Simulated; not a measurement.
# GeHO (doublet): from Hartree-Fock to the top rungs at distance Ge1–O2 = 2.649 Å, cc-pVDZ, part 2 of 2

Gaussian basis; cc-pVDZ, core rule «outside noble gas», up to 15 orbitals frozen. The steps go on from the part before.

### Step 11. CASSCF and MRCISD+Q, 11 electrons in 9 orbitals

Input file in.yaml:

```yaml
crystal:
  periodic: [false, false, false]
  atoms:
    - {symbol: Ge, position_ang: [0.000000, -0.055372, 0.462776]}
    - {symbol: O, position_ang: [0.000000, 0.165664, -2.176986]}
    - {symbol: H, position_ang: [0.000000, 1.360858, 1.204861]}
basis:
  gaussian: {orbitals: cc-pVDZ}
magnetization: {spin_polarized: false, initial_magnetization: 1}
correlation: {method: fic_mrcisd_q, electrons: outside_noble_gas, active_space: {window: {electrons: 11, orbitals: 9}, shells: [{species: Ge, l: s, shell: 4}, {species: Ge, l: p, shell: 4}, {species: H, l: s, shell: 1}, {species: O, l: s, shell: 2}, {species: O, l: p, shell: 2}]}}
```

On the command line:

```console
> dft run in.yaml --threads 1 --pin off --events-out ev --progress --plain --max-ram 2393MiB
```

The program printed, shortened:

```text
Functional definition: HF
  name "HF"
  cite "Fock, Z. Phys. 61, 126 (1930) doi:10.1007/BF01340294"
  parent pbe
[...]
836 factors; integrals over basis functions are off by at most 1.2e-7 eV
[...]
mean field -58521.06571185 eV, -2150.6094979075 hartree, gradient 5.9e-6 eV, S^2 0.750000; 16 other end points of the search recorded, 0 dependent functions left out
reference -58521.06571185 eV, -2150.6094979075 hartree; 21, 20 occupied and 25, 26 virtual orbitals, 836 factors
state -58523.73037398 eV, -2150.7074224344 hartree
contracted CI cycle   1: correlation 0.00000000 eV, 0.0000000000 hartree, residual 2.20e1 eV
contracted CI cycle   2: correlation -4.67903110 eV, -0.1719512215 hartree, residual 3.57e0 eV
contracted CI cycle   3: correlation -4.83075545 eV, -0.1775269884 hartree, residual 8.90e-1 eV
contracted CI cycle   4: correlation -4.84097736 eV, -0.1779026366 hartree, residual 2.29e-1 eV
contracted CI cycle   5: correlation -4.84160766 eV, -0.1779257999 hartree, residual 5.36e-2 eV
contracted CI cycle   6: correlation -4.84164358 eV, -0.1779271196 hartree, residual 1.34e-2 eV
contracted CI cycle   7: correlation -4.84164578 eV, -0.1779272007 hartree, residual 4.19e-3 eV
contracted CI cycle   8: correlation -4.84164599 eV, -0.1779272085 hartree, residual 1.02e-3 eV
contracted CI cycle   9: correlation -4.84164601 eV, -0.1779272090 hartree, residual 2.87e-4 eV
state -58523.73037398 eV, -2150.7074224344 hartree; corrected -58528.89510669 eV, -2150.8972228610 hartree
Total energy: -58528.89510669 eV, -2150.8972228610 hartree
Checks for a lower state left out: starts, orbital_swaps
```

Wall time 9.5 s (1 thread of Arm Neoverse V2, shared host); peak memory 0.34 GiB.

From the report: 5,292 determinants; active occupations 2.00, 1.98, 1.96, 1.90, 1.78, 1.00, 0.22, 0.12, 0.03.

### Step 12. CASSCF and MRCISD+Q(relaxed), 11 electrons in 9 orbitals

Input file in.yaml:

```yaml
crystal:
  periodic: [false, false, false]
  atoms:
    - {symbol: Ge, position_ang: [0.000000, -0.055372, 0.462776]}
    - {symbol: O, position_ang: [0.000000, 0.165664, -2.176986]}
    - {symbol: H, position_ang: [0.000000, 1.360858, 1.204861]}
basis:
  gaussian: {orbitals: cc-pVDZ}
magnetization: {spin_polarized: false, initial_magnetization: 1}
correlation: {method: fic_mrcisd_q_relaxed, electrons: outside_noble_gas, active_space: {window: {electrons: 11, orbitals: 9}, shells: [{species: Ge, l: s, shell: 4}, {species: Ge, l: p, shell: 4}, {species: H, l: s, shell: 1}, {species: O, l: s, shell: 2}, {species: O, l: p, shell: 2}]}}
```

The command is unchanged.

The program printed, shortened:

```text
Functional definition: HF
  name "HF"
  cite "Fock, Z. Phys. 61, 126 (1930) doi:10.1007/BF01340294"
  parent pbe
[...]
836 factors; integrals over basis functions are off by at most 1.2e-7 eV
[...]
mean field -58521.06571185 eV, -2150.6094979075 hartree, gradient 5.9e-6 eV, S^2 0.750000; 16 other end points of the search recorded, 0 dependent functions left out
reference -58521.06571185 eV, -2150.6094979075 hartree; 21, 20 occupied and 25, 26 virtual orbitals, 836 factors
state -58523.73037398 eV, -2150.7074224344 hartree
contracted CI cycle   1: correlation 0.00000000 eV, 0.0000000000 hartree, residual 2.20e1 eV
contracted CI cycle   2: correlation -4.67903110 eV, -0.1719512215 hartree, residual 3.73e0 eV
contracted CI cycle   3: correlation -4.83289517 eV, -0.1776056215 hartree, residual 1.48e0 eV
[...]
contracted CI cycle   6: correlation -4.86443965 eV, -0.1787648600 hartree, residual 1.12e-1 eV
contracted CI cycle   7: correlation -4.86463857 eV, -0.1787721701 hartree, residual 5.11e-2 eV
contracted CI cycle   8: correlation -4.86468985 eV, -0.1787740547 hartree, residual 2.76e-2 eV
contracted CI cycle   9: correlation -4.86470337 eV, -0.1787745516 hartree, residual 1.58e-2 eV
contracted CI cycle  10: correlation -4.86470749 eV, -0.1787747027 hartree, residual 9.51e-3 eV
contracted CI cycle  11: correlation -4.86470915 eV, -0.1787747638 hartree, residual 6.13e-3 eV
contracted CI cycle  12: correlation -4.86470995 eV, -0.1787747934 hartree, residual 4.00e-3 eV
contracted CI cycle  13: correlation -4.86471032 eV, -0.1787748067 hartree, residual 2.61e-3 eV
contracted CI cycle  14: correlation -4.86471046 eV, -0.1787748119 hartree, residual 1.57e-3 eV
state -58523.73037398 eV, -2150.7074224344 hartree; corrected -58528.92312201 eV, -2150.8982524047 hartree
Total energy: -58528.92312201 eV, -2150.8982524047 hartree
Checks for a lower state left out: starts, orbital_swaps
```

Run time: 11 s. Hardware: 1 thread of Arm Neoverse V2, shared host; peak memory 0.34 GiB.

From the report: 5,292 determinants; active occupations 2.00, 1.98, 1.96, 1.90, 1.78, 1.00, 0.22, 0.12, 0.03.

### Step 13. CASSCF and NEVPT2, 11 electrons in 9 orbitals

Input file in.yaml:

```yaml
crystal:
  periodic: [false, false, false]
  atoms:
    - {symbol: Ge, position_ang: [0.000000, -0.055372, 0.462776]}
    - {symbol: O, position_ang: [0.000000, 0.165664, -2.176986]}
    - {symbol: H, position_ang: [0.000000, 1.360858, 1.204861]}
basis:
  gaussian: {orbitals: cc-pVDZ}
magnetization: {spin_polarized: false, initial_magnetization: 1}
correlation: {method: sc_nevpt2, electrons: outside_noble_gas, active_space: {window: {electrons: 11, orbitals: 9}, shells: [{species: Ge, l: s, shell: 4}, {species: Ge, l: p, shell: 4}, {species: H, l: s, shell: 1}, {species: O, l: s, shell: 2}, {species: O, l: p, shell: 2}]}}
```

Launched as before.

The program printed, shortened:

```text
Functional definition: HF
  name "HF"
  cite "Fock, Z. Phys. 61, 126 (1930) doi:10.1007/BF01340294"
  parent pbe
[...]
836 factors; integrals over basis functions are off by at most 1.2e-7 eV
[...]
mean field -58521.06571185 eV, -2150.6094979075 hartree, gradient 5.9e-6 eV, S^2 0.750000; 16 other end points of the search recorded, 0 dependent functions left out
reference -58521.06571185 eV, -2150.6094979075 hartree; 21, 20 occupied and 25, 26 virtual orbitals, 836 factors
state -58523.73037398 eV, -2150.7074224344 hartree
state -58523.73037398 eV, -2150.7074224344 hartree; corrected -58527.83716263 eV, -2150.8583441338 hartree
Total energy: -58527.83716263 eV, -2150.8583441338 hartree
Checks for a lower state left out: starts, orbital_swaps
```

Wall time 7.5 s (1 thread of Arm Neoverse V2, shared host).

From the report: 5,292 determinants; active occupations 2.00, 1.98, 1.96, 1.90, 1.78, 1.00, 0.22, 0.12, 0.03.

### Step 14. How many determinants matter

Natural occupations of the CASSCF valence state about the gap (report; correlated orbitals 2 to 9): 1.979, 1.962, 1.896, 1.783, 1.002, 0.223, 0.124, 0.030. The count of effectively unpaired electrons, Σ n²(2 − n)², is 1.41; a single determinant of this spin has 1.

### Step 15. Misses and costs

No level here is safe as a reference; RCCSDT(Q) serves as a yardstick only. Rows without a time come out of other runs: HF, MP2 and CCSD of CCSD(T), CCSDT of CCSDT(Q), CASSCF and MRCISD of the multireference runs.

Differences are taken before rounding.

```csv
method,energy from the lowest RHF (kcal/mol),from RCCSDT(Q) (kcal/mol),time
RHF,0.00,+181.75,
UHF,-29.72,+152.03,
RMP2,-146.23,+35.52,
UMP2,-140.07,+41.68,
CISD,-153.47,+28.29,4.8 s
RCCSD,-169.51,+12.25,
UCCSD,-171.03,+10.72,
RCCSD(T),-177.40,+4.36,23 s
UCCSD(T),-175.67,+6.08,46 s
BCCD(T),-176.00,+5.75,24 s
RCCSDT,-179.33,+2.42,
UCCSDT,-179.87,+1.88,
RCCSDT(Q),-181.75,0,50 s
UCCSDT(Q),-181.89,-0.13,79 s
CASSCF pair,-35.43,+146.32,
NEVPT2 pair,-152.55,+29.20,8 s
MRCISD pair,-164.22,+17.53,
MRCISD+Q pair,-176.45,+5.30,8 s
CASSCF valence,-61.45,+120.30,
NEVPT2 valence,-156.16,+25.60,7.5 s
MRCISD valence,-173.10,+8.65,
MRCISD+Q valence,-180.55,+1.20,9.5 s
MRCISD+Q(relaxed) valence,-181.20,+0.56,11 s
```

Among the levels timed on like hardware and quicker than the yardstick, those that no quicker one beats, quickest first: CISD (4.8 s, +28.29 kcal/mol); NEVPT2 valence (7.5 s, +25.60 kcal/mol); MRCISD+Q pair (8 s, +5.30 kcal/mol); MRCISD+Q valence (9.5 s, +1.20 kcal/mol); MRCISD+Q(relaxed) valence (11 s, +0.56 kcal/mol).


### Step 16. Outcome

What follows sums up all 2 parts.

| quantity | value |
| --- | --- |
| RCCSDT(Q) below the RHF energy | -7.8816 eV |
| RMP2 from RCCSDT(Q) | +35.52 kcal/mol |
| UMP2 from RCCSDT(Q) | +41.68 kcal/mol |
| RCCSD from RCCSDT(Q) | +12.25 kcal/mol |
| RCCSD(T) from RCCSDT(Q) | +4.36 kcal/mol |
| UCCSD(T) from RCCSDT(Q) | +6.08 kcal/mol |
| UCCSDT(Q) from RCCSDT(Q) | -0.13 kcal/mol |
| NEVPT2 pair from RCCSDT(Q) | +29.20 kcal/mol |
| MRCISD+Q pair from RCCSDT(Q) | +5.30 kcal/mol |
| NEVPT2 valence from RCCSDT(Q) | +25.60 kcal/mol |
| T1 diagnostic | 0.066 |
| effectively unpaired electrons | 1.41 |

In words: RCCSD(T) lands +4.36 kcal/mol from the yardstick (2.4 % of the correlation energy). CCSD(T) misses by +4.36 kcal/mol on the restricted determinant and by +6.08 kcal/mol on the unrestricted one; the two need not hold the same state or core. The occupations show some static correlation. Warnings: spin contamination; large T1 diagnostic.
